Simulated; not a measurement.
**CsMoPb4: from a guess to a relaxed structure**

Where does this trial cell of CsMoPb4 go when cell and atoms are let free?

Method: DFT PBE, scalar-relativistic, plane waves, PAW.

## (1) The structure to begin with

It takes space group F-43m (No. 216, cubic). The conventional cell has a = 9.017 Å, b = 9.017 Å, c = 9.017 Å, α = 90.00°, β = 90.00°, γ = 90.00°. Cs (site symmetry -43m) has 12 Pb at 3.74 Å and 4 Mo at 3.90 Å as nearest neighbours. Around Mo (site symmetry -43m) lie 12 Pb at 3.74 Å and 4 Cs at 3.90 Å. Around Pb (site symmetry 3m) lie 6 Pb at 3.18 to 3.20 Å.

As a file:

```
CELL_PARAMETERS angstrom
0.00000 4.50839 4.50839
4.50839 0.00000 4.50839
4.50839 4.50839 0.00000
ATOMIC_POSITIONS crystal
Cs 0.25000 0.25000 0.25000
Mo 0.00000 0.00000 0.00000
Pb 0.12392 0.62536 0.62536
Pb 0.62536 0.12392 0.62536
Pb 0.62536 0.62536 0.12392
Pb 0.62536 0.62536 0.62536
```

A structure generator made this guess: species swapped into a database cell of HoInCo4 (F-43m, No. 216), with Cs on the Ho sites, Mo on the In sites and Pb on the Co sites. The dimensions are guesses.

## (2) Probe: one point on a coarse mesh

File input.yaml:

```yaml
crystal:
  lattice:
    - [0.0, 4.50838661, 4.50838661]
    - [4.50838661, 0.0, 4.50838661]
    - [4.50838661, 4.50838661, 0.0]
  atoms:
    - { symbol: Cs, position: [0.25, 0.25, 0.25] }
    - { symbol: Mo, position: [0.0, 0.0, 0.0] }
    - { symbol: Pb, position: [0.12391996, 0.62536001, 0.62536001] }
    - { symbol: Pb, position: [0.62536001, 0.12391996, 0.62536001] }
    - { symbol: Pb, position: [0.62536001, 0.62536001, 0.12391996] }
    - { symbol: Pb, position: [0.62536001, 0.62536001, 0.62536001] }
basis:
  ecutwfc: 420
kpoints:
  mp_grid: { grid: [4, 4, 4] }
hamiltonian:
  xc: pbe
scf:
  occupations: { method: gaussian, width: 0.1 }
  lower_state_search: "off"
output:
  forces: true
  stress: true
  eigenvalues: true
```

Launch:

```console
dft run input.yaml --threads 1 --pin off --max-ram 2560MiB --backend cpu --events-out ev --progress --plain --runs-dir out
```

Log (excerpt; [...] marks lines left out):

```text
[...]
SCF converged after 7 iterations
Free energy (F): -58246.842115 eV
[...]
E sigma→0 (E₀):  -58246.817100 eV
Entropy (-TS):   -0.050029 eV (-8.338 meV/atom)
Fermi energy:    10.743066 eV
[...]
--- Forces (eV/Å), atoms counted from 1 ---
  atom   1  Cs     0.00000000    -0.00000000     0.00000000
  atom   2  Mo    -0.00000000     0.00000000     0.00000000
  atom   3  Pb     0.16123711    -0.16123711    -0.16123711
  atom   4  Pb    -0.16123711     0.16123711    -0.16123711
  atom   5  Pb    -0.16123711    -0.16123711     0.16123711
  atom   6  Pb     0.16123711     0.16123711     0.16123711
[...]
--- Stress (GPa, compression-positive) ---
        2.527791      -0.000000      -0.000000
       -0.000000       2.527791      -0.000000
       -0.000000      -0.000000       2.527791
  P = ⅓ Tr σ = 2.5278 GPa (25.278 kbar)
--- Band table (eV; the first three rows and the last of 8) ---
[...]
```

Run time: 5.2 s. Hardware: 1 thread of Arm Neoverse V2, shared host; peak memory 0.41 GiB.

The probe gives pressure 2.5 GPa, largest force 0.28 eV/Å, gap on this mesh none (metal). The relaxation goes to the converged mesh at once.

## (3) Spin check on a coarse mesh

input.yaml, as its differences from that of step 2:

```diff
@@ -7,3 +7,3 @@
     - { symbol: Cs, position: [0.25, 0.25, 0.25] }
-    - { symbol: Mo, position: [0.0, 0.0, 0.0] }
+    - { symbol: Mo, position: [0.0, 0.0, 0.0], spin: 1.0 }
     - { symbol: Pb, position: [0.12391996, 0.62536001, 0.62536001] }
@@ -25 +25,4 @@
   eigenvalues: true
+  populations: true
+magnetization:
+  spin_polarized: true
```

Launch:

```console
dft run input.yaml --threads 1 --pin off --max-ram 2560MiB --backend cpu --events-out ev --progress --plain --runs-dir out
```

Log (excerpt; [...] marks lines left out):

```text
[...]
SCF converged after 14 iterations
Magnetization: 3.0733 μB (41.0367 up, 37.9633 down)
Absolute magnetization: 4.5714 μB (∫|ρ↑−ρ↓|, with the PAW one-centre terms)
Spin contamination: 0.6330 ħ² per cell (⟨S²⟩ above its minimum at these occupations)
[...]
       -0.000000       0.000000       4.595438
  P = ⅓ Tr σ = 4.5954 GPa (45.954 kbar)
--- Band table (eV; the first three rows and the last of 16) ---
[...]
--- Löwdin populations: 6 sites ---
  site symbol       q [e]    m [muB]
     0     Cs      8.2120     0.0229
     1     Mo     13.7685     3.8625
     2     Pb     14.1691    -0.2018
     3     Pb     14.1691    -0.2018
     4     Pb     14.1691    -0.2018
     5     Pb     14.1691    -0.2018
  spilling = 0.004340 (of n_electrons = 79.000000)
```

Wall time 17 s (1 thread of Arm Neoverse V2, shared host); peak memory 0.47 GiB.

By site:

```tsv
atom	moment in the atom's sphere (μB)	Löwdin electrons
Cs1	-0.01	8.21
Mo2	3.51	13.77
Pb3	-0.09	14.17
Pb4	-0.09	14.17
Pb5	-0.09	14.17
Pb6	-0.09	14.17
```

The Löwdin counts miss 0.34 of the 79 electrons, which the atomic orbitals do not span, so they are no charges.

The same cell is solved with trial moments on Mo. The largest site moment that stays is 3.51 μB and the cell's total 3.07 μB. The workflow keeps spin only above 0.25 μB on a site, so spin is kept from here on.

## (4) Final relaxation

input.yaml, as its differences from that of step 3:

```diff
@@ -7,3 +7,3 @@
     - { symbol: Cs, position: [0.25, 0.25, 0.25] }
-    - { symbol: Mo, position: [0.0, 0.0, 0.0], spin: 1.0 }
+    - { symbol: Mo, position: [0.0, 0.0, 0.0], spin: 3.87 }
     - { symbol: Pb, position: [0.12391996, 0.62536001, 0.62536001] }
@@ -15,3 +15,3 @@
 kpoints:
-  mp_grid: { grid: [4, 4, 4] }
+  mp_grid: { grid: [8, 8, 8] }
 hamiltonian:
@@ -20,3 +20,2 @@
   occupations: { method: gaussian, width: 0.1 }
-  lower_state_search: "off"
 output:
@@ -28 +27,6 @@
   spin_polarized: true
+relax:
+  adjacent_minimum: "off"
+  f_tol: 0.01
+  max_steps: 80
+  cell: { stress_tol: 0.05 }
```

Launch:

```console
dft run input.yaml --threads 1 --pin off --max-ram 2560MiB --backend cpu --events-out ev --progress --plain --runs-dir out
```

Log:

```text
Warning: RAYON_NUM_THREADS=1 ignored (pool sized by the plan → 1); use --threads N
Engine: dft, aarch64-unknown-linux-gnu
Pseudopotentials: kind: paw
Pseudopotential: Cs, paw, valence charge 9, recommended cutoff 420 eV (normal), Cs.paw
Pseudopotential: Mo, paw, valence charge 14, recommended cutoff 420 eV (normal), Mo.paw
Pseudopotential: Pb, paw, valence charge 14, recommended cutoff 420 eV (normal), Pb.paw
Functional definition: PBE
  parameter kappa = 0.804
  parameter beta = 0.06672455060314922
  exchange = pbe_x(kappa = kappa, mu = beta*pi^2/3)
  correlation = pbe_c(beta = beta)
Crystal: 6 atoms, lattice volume = 183.271 Å³
Basis set: ecut = 420 eV, 3647 PW (Γ), exchange–correlation on 90×90×90 points (8 copies of the dense FFT grid, shifted against one another)
Bands: 50, of which v1, the nominal top of the filled ones, is band 40 counted from 1 (39 counted from 0)
Symmetry: 24 space group operations
Space group: F-43m (ITA 216), of the structure as read, at distance tolerance 5.7e-5 Å
Magnetic group: BNS 216.74 (UNI 1576), of the structure as read, at distance tolerance 5.7e-5 Å
k-points: 29 of 512 (time reversal used)
Non-local potential: Cs, projectors of the file, l = 0: 3, l = 1: 2, l = 2: 2, l = 3: 2
Non-local potential: Mo, projectors of the file, l = 0: 3, l = 1: 2, l = 2: 2, l = 3: 1
Non-local potential: Pb, projectors of the file, l = 0: 2, l = 1: 2, l = 2: 2, l = 3: 2
PAW form: soft (Blöchl's): semilocal exchange-correlation on the pseudo side does not see the compensation charge
PAW one-centre angular grid: Cs, 194 points (default); XC on 64 Gauss nodes
PAW one-centre angular grid: Mo, 590 points (default); XC on 64 Gauss nodes
PAW one-centre angular grid: Pb, 590 points (default); XC on 64 Gauss nodes
Initial density: superposition of atomic densities (chi_scale 0.1, normalization cell, long waves kept (reshape's long-wave potential 0.00 eV rms))
Starting moments: Σ|m| = 3.87 μB on 1 of 6 sites
Initial wavefunctions: pseudopotential atomic-orbital guess
Functional: x = pbe(κ = 0.804, μ = 0.2195149727645171), c = pbe(β = 0.06672455060314922)
SCF iter   1: F=—  HF=-58249.137776 eV  |F-HF|=—  |Δ(HF+E_count)|=         —  Δρ=2.16e-2 (↑2.16e-2 ↓1.56e-2)  dr2=5.61e0  dr2_m=4.44e-2  M=3.563 μB ∫|m|=4.184 μB  β_m=0.30  ethr=3.10e-3  ⟨swp⟩=9.3  Hψ=13497  notcnv=0
Mixer restart at iter 1: flushing history
preconditioner: auto → Kerker (q_TF=auto, 2.371 Å⁻¹)  [metal: Δε(μ)=0.012 eV  Ē_g=13.833 eV  σ=0.100 eV  W_gap=0.07  n_scr=50 (ndim 8)  ℏωp=22.8 eV  f_vac=0.000  D(μ)=5.09/eV (n_scr^D=26)]
spin=Collinear: Kerker preconditioning applied to the charge; magnetization (m = ρ↑ − ρ↓) channel mixes plain (no charge-response kernel on spin).
SCF iter   2: F=—  HF=-58248.613829 eV  |F-HF|=—  |Δ(HF+E_count)|=   5.24e-1  Δρ=1.35e-2 (↑1.35e-2 ↓1.16e-2)  dr2=2.95e0  dr2_m=1.28e-2  M=3.517 μB ∫|m|=4.261 μB  β_m=0.61  ethr=3.10e-3  ⟨swp⟩=2.2  Hψ=3900  notcnv=0  defer=182
SCF iter   3: F=—  HF=-58247.846793 eV  |F-HF|=—  |Δ(HF+E_count)|=   7.67e-1  Δρ=5.02e-3 (↑5.02e-3 ↓3.28e-3)  dr2=2.49e-1  dr2_m=6.56e-3  M=3.386 μB ∫|m|=4.473 μB  β_m=0.80  ethr=3.10e-3  ⟨swp⟩=3.6  Hψ=6140  notcnv=0  defer=182
SCF iter   4: F=—  HF=-58247.864227 eV  |F-HF|=—  |Δ(HF+E_count)|=         —  Δρ=1.67e-3 (↑1.66e-3 ↓1.67e-3)  dr2=3.94e-2  dr2_m=2.07e-3  M=3.478 μB ∫|m|=4.615 μB  β_m=0.80  ethr=3.15e-4  ⟨swp⟩=2.7  Hψ=5943  notcnv=0  defer=183
Mixer restart at iter 4: flushing history
SCF iter   5: F=—  HF=-58247.854983 eV  |F-HF|=—  |Δ(HF+E_count)|=   9.24e-3  Δρ=8.86e-4 (↑8.22e-4 ↓8.86e-4)  dr2=1.50e-2  dr2_m=4.96e-4  M=3.512 μB ∫|m|=4.642 μB  β_m=0.90  ethr=4.99e-5  ⟨swp⟩=1.9  Hψ=3189  notcnv=0  defer=182
SCF iter   6: F=—  HF=-58247.850426 eV  |F-HF|=—  |Δ(HF+E_count)|=   4.56e-3  Δρ=2.68e-4 (↑2.68e-4 ↓2.30e-4)  dr2=1.85e-3  dr2_m=8.91e-6  M=3.541 μB ∫|m|=4.664 μB  β_m=0.95  ethr=1.90e-5  ⟨swp⟩=2.0  Hψ=3679  notcnv=0  defer=185
SCF iter   7: F=—  HF=-58247.849804 eV  |F-HF|=—  |Δ(HF+E_count)|=   6.22e-4  Δρ=1.37e-4 (↑1.37e-4 ↓1.06e-4)  dr2=1.80e-4  dr2_m=1.23e-6  M=3.545 μB ∫|m|=4.669 μB  β_m=0.92  ethr=2.34e-6  ⟨swp⟩=2.0  Hψ=3696  notcnv=0  defer=185
SCF iter   8: F=—  HF=-58247.849896 eV  |F-HF|=—  |Δ(HF+E_count)|=   9.19e-5  Δρ=6.34e-5 (↑4.03e-5 ↓6.34e-5)  dr2=3.84e-5  dr2_m=9.84e-7  M=3.544 μB ∫|m|=4.668 μB  β_m=0.96  ethr=2.28e-7  ⟨swp⟩=2.0  Hψ=5187  notcnv=0  defer=185
SCF iter   9: F=—  HF=-58247.849892 eV  |F-HF|=—  |Δ(HF+E_count)|=   4.39e-6  Δρ=3.96e-5 (↑3.96e-5 ↓1.21e-5)  dr2=1.04e-5  dr2_m=3.98e-7  M=3.543 μB ∫|m|=4.667 μB  β_m=0.98  ethr=4.86e-8  ⟨swp⟩=2.0  Hψ=3339  notcnv=0  defer=185
SCF iter  10: F=—  HF=-58247.849894 eV  |F-HF|=—  |Δ(HF+E_count)|=   2.83e-6  Δρ=1.21e-5 (↑1.21e-5 ↓3.16e-6)  dr2=7.09e-7  dr2_m=5.49e-8  M=3.543 μB ∫|m|=4.667 μB  β_m=0.99  ethr=1.32e-8  ⟨swp⟩=1.9  Hψ=3238  notcnv=0  defer=185
SCF iter  11: F=—  HF=-58247.849895 eV  |F-HF|=—  |Δ(HF+E_count)|=   1.94e-7  Δρ=8.74e-7 (↑8.74e-7 ↓7.73e-7)  dr2=3.94e-9  dr2_m=5.71e-10  M=3.543 μB ∫|m|=4.667 μB  β_m=1.00  ethr=8.98e-10  ⟨swp⟩=2.1  Hψ=4369  notcnv=0  defer=185
SCF iter  12: F=-58247.849895 eV  HF=-58247.849895 eV  |F-HF|=5.09e-11  |Δ(HF+E_count)|=   4.38e-9  Δρ=3.63e-7 (↑3.63e-7 ↓1.83e-7)  dr2=5.01e-10  dr2_m=6.51e-11  M=3.543 μB ∫|m|=4.667 μB  ethr=4.99e-12  ⟨swp⟩=10.6  Hψ=12528  notcnv=0
SCF 1 converged in 12 iterations: F = -58247.849895 eV  dr2 = 5.01e-10
relax step   1: F+E_penalty+E_count = -58247.84989462 eV  Δ(F+E_penalty+E_count) = +0.000e0 eV  max|allowed force component| = 9.123e-2 eV/Å  Δτ_max = 0.0000 Å  P = +4.885 GPa  Ω = 183.271 Å³  (12 SCF iters, dr2 threshold 1.00e-7 eV, accepted)
[... 17 lines left out ...]
relax step   2: F+E_penalty+E_count = -58248.19933806 eV  Δ(F+E_penalty+E_count) = -3.494e-1 eV  max|allowed force component| = 1.085e-2 eV/Å  Δτ_max = 0.0216 Å  P = +0.201 GPa  Ω = 207.685 Å³  energy of the carried Pulay correction = -2.705e-3 eV  (8 SCF iters, dr2 threshold 6.00e-7 eV, accepted)
[... 13 lines left out ...]
relax step   3: F+E_penalty+E_count = -58248.20015038 eV  Δ(F+E_penalty+E_count) = -8.123e-4 eV  max|allowed force component| = 2.727e-3 eV/Å  Δτ_max = 0.0024 Å  P = +0.033 GPa  Ω = 208.878 Å³  energy of the carried Pulay correction = -2.828e-3 eV  (8 SCF iters, dr2 threshold 1.01e-7 eV, accepted)
[... 14 lines left out ...]
relax step   4: F+E_penalty+E_count = -58248.20272139 eV  Δ(F+E_penalty+E_count) = -2.571e-3 eV  max|allowed force component| = 2.728e-3 eV/Å  Δτ_max = 0.0000 Å  P = +0.029 GPa  Ω = 208.878 Å³  stress off target by 2.88e-2 GPa  SCF on the basis re-selected at this cell (its energy is not comparable with the rows above)  (9 SCF iters)
basis re-selected at this cell: Δ(F+E_penalty+E_count) = -2.571e-3 eV, ΔP = -0.004 GPa vs the last step (what re-selecting the basis moved, of the pressure what is left beyond the Pulay correction that the steps carried, after the strain that the cell walked since its last selection, with what the two solves' SCF thresholds leave and, on support functions, any second-order correction that the steps lacked; it is no measure of the basis error at this ecutwfc). This SCF's stress stands 2.88e-2 GPa from its target on what of the cell is left free (relax.cell.stress_tol is 5.00e-2 GPa) and its largest allowed force component is 2.73e-3 eV/Å (relax.f_tol is 1.00e-2 eV/Å): within both
SCF converged after 9 iterations
Magnetization: 4.0480 μB (41.5240 up, 37.4760 down)
Absolute magnetization: 5.0283 μB (∫|ρ↑−ρ↓|, with the PAW one-centre terms)
Spin contamination: 0.4689 ħ² per cell (⟨S²⟩ above its minimum at these occupations)
Per-site moments (μB) at R_I (Å): [(0.0057463551140649145, 1.6125923520929173), (4.122526982223802, 1.6088773989255813), (-0.0581662696896016, 1.3561850425405646), (-0.05816626968960153, 1.3561850425405646), (-0.05816626968960168, 1.3561850425405646), (-0.05816626968960191, 1.356185042540565)]
Free energy (F): -58248.202721 eV
Harris-Foulkes:  -58248.202721 eV  (|F-HF|=7.28e-12)
Internal energy: -58248.174543 eV  (E = F + TS)
E sigma→0 (E₀):  -58248.188632 eV
Entropy (-TS):   -0.028179 eV (-4.696 meV/atom)
Fermi energy:    9.114660 eV
--- Per-component energies (eV) ---
  E_band       = -477.773528
  E_kinetic    = 1738.007470
  E_local      = -6342.759517  (includes V_loc(G=0)·N_el)
  E_nonlocal   = 1577.459989
  E_hartree    = 2470.018118
  E_xc         = -1236.319163
  E_vxc        = -879.419770  (∫ρ·V_xc dr)
  E_paw        = -49895.233813  (= ΣΔE_a)
  E_vpaw       = -1511.098167  (= ΣTr[D̂ρ^β])
  E_aug_tail   = 0.000257  (compensation charges beyond the density's cutoff)
  E_ewald      = -6559.347884
  E_smearing   = -0.028179  (= −TS)
  E_closure    = -0.000000  (closes the sum)
  Σ components = -58248.202721   (vs F -58248.202721, Δ=0.00e0)
--- Forces (eV/Å), atoms counted from 1 ---
  atom   1  Cs     0.00000000    -0.00000000    -0.00000000
  atom   2  Mo    -0.00000000     0.00000000     0.00000000
  atom   3  Pb     0.00272799    -0.00272799    -0.00272799
  atom   4  Pb    -0.00272799     0.00272799    -0.00272799
  atom   5  Pb    -0.00272799    -0.00272799     0.00272799
  atom   6  Pb     0.00272799     0.00272799     0.00272799
  max |Σ_I F_I| component: 1.08e-16 eV/Å
--- Stress (GPa, compression-positive) ---
        0.028770      -0.000000      -0.000000
       -0.000000       0.028770      -0.000000
       -0.000000      -0.000000       0.028770
  P = ⅓ Tr σ = 0.0288 GPa (0.288 kbar)
--- Band table (eV; the first three rows and the last of 58) ---
  k-point 0 ↑: bands = ["-52.8004", "-27.0111", "-27.0111", "-27.0111", "-12.9503", "-8.1733", "-8.0385", "-8.0385", "-8.0385", "-8.0259", "-8.0259", "-7.8499", "-7.8499", "-7.8499", "-7.7380", "-7.7380", "-7.7380", "-7.7247", "-7.7247", "-7.6928", "-7.6928", "-7.6928", "-7.5620", "-7.5620", "-7.5620", "-1.5870", "0.0411", "0.0411", "0.0411", "2.0453", "2.0453", "2.0453", "4.9192", "6.5980", "6.5980", "6.5980", "6.8431", "6.8431", "8.0585", "8.0585", "8.0585", "8.1834", "9.2472", "9.2472", "12.1031", "12.1031", "12.1031", "13.7428", "13.7428", "13.7428"]
[... 3 lines left out ...]
--- Relaxed structure (3 steps of the walk, 3 accepted, 1 SCFs on fresh bases) ---
  F+E_penalty+E_count = -58248.20272139 eV   max|allowed force component| = 2.728e-3 eV/Å   (the final SCF, on the basis selected at the relaxed cell)
  cell:  # Å, volume = 208.8784 Å³
    - [1.5031347497041992e-33, 4.709280039151335, 4.709280039151335]
    - [4.709280039151335, 6.655829717969866e-34, 4.709280039151335]
    - [4.709280039151335, 4.709280039151335, -2.2610713395974167e-34]
  atoms:
    - { symbol: Cs, position: [0.24999999999999997, 0.24999999999999997, 0.24999999999999997] }
    - { symbol: Mo, position: [1.1588871873560736e-17, 1.1412515748424422e-17, 1.1604904248573127e-17] }
    - { symbol: Pb, position: [0.12024290613491662, 0.6265856979550276, 0.6265856979550277] }
    - { symbol: Pb, position: [0.6265856979550276, 0.12024290613491662, 0.6265856979550277] }
    - { symbol: Pb, position: [0.6265856979550276, 0.6265856979550276, 0.12024290613491662] }
    - { symbol: Pb, position: [0.6265856979550276, 0.6265856979550276, 0.6265856979550276] }
--- Löwdin populations: 6 sites ---
  site symbol       q [e]    m [muB]
     0     Cs      8.2836     0.0264
     1     Mo     13.6575     4.4821
     2     Pb     14.1938    -0.1242
     3     Pb     14.1938    -0.1242
     4     Pb     14.1938    -0.1242
     5     Pb     14.1938    -0.1242
  spilling = 0.003593 (of n_electrons = 79.000000)
```

Run time: 4.1 min. Hardware: 1 thread of Arm Neoverse V2, shared host; peak memory 0.74 GiB.

The steps of the relaxation:

```csv
step,E - E(step 1) (eV/cell),largest force component (eV/Å),pressure (GPa),volume (Å³)
1,0.0000,0.0912,4.88,183.27
2,-0.3494,0.0108,0.20,207.68
3,-0.3503,0.0027,0.03,208.88
4,-0.3528,0.0027,0.03,208.88
```

Step 1 is the start. Step 4 repeats the geometry before it on a plane-wave basis chosen anew for that cell, so its energy need not be comparable with the rows above.

Lengths and angles in the start's conventional setting:

|  | before | after | change |
| --- | --- | --- | --- |
| a (Å) | 9.017 | 9.419 | +4.5 % |
| b (Å) | 9.017 | 9.419 | +4.5 % |
| c (Å) | 9.017 | 9.419 | +4.5 % |
| volume (Å³/atom) | 30.55 | 34.81 | +14.0 % |
| shortest distance (Å) | 3.179 | 3.288 | +3.4 % |
| space group (0.01 Å) | F-43m | F-43m | same |

Forces and stress were held to the start's 24 operations: a distortion of lower symmetry was not tested.

Site by site:

```tsv
atom	moment in the atom's sphere (μB)	Löwdin electrons
Cs1	0.01	8.28
Mo2	4.12	13.66
Pb3	-0.06	14.19
Pb4	-0.06	14.19
Pb5	-0.06	14.19
Pb6	-0.06	14.19
```

The Löwdin counts miss 0.28 of the 79 electrons, which the atomic orbitals do not span, so they are no charges.

(Continued in part 2 of 3.)
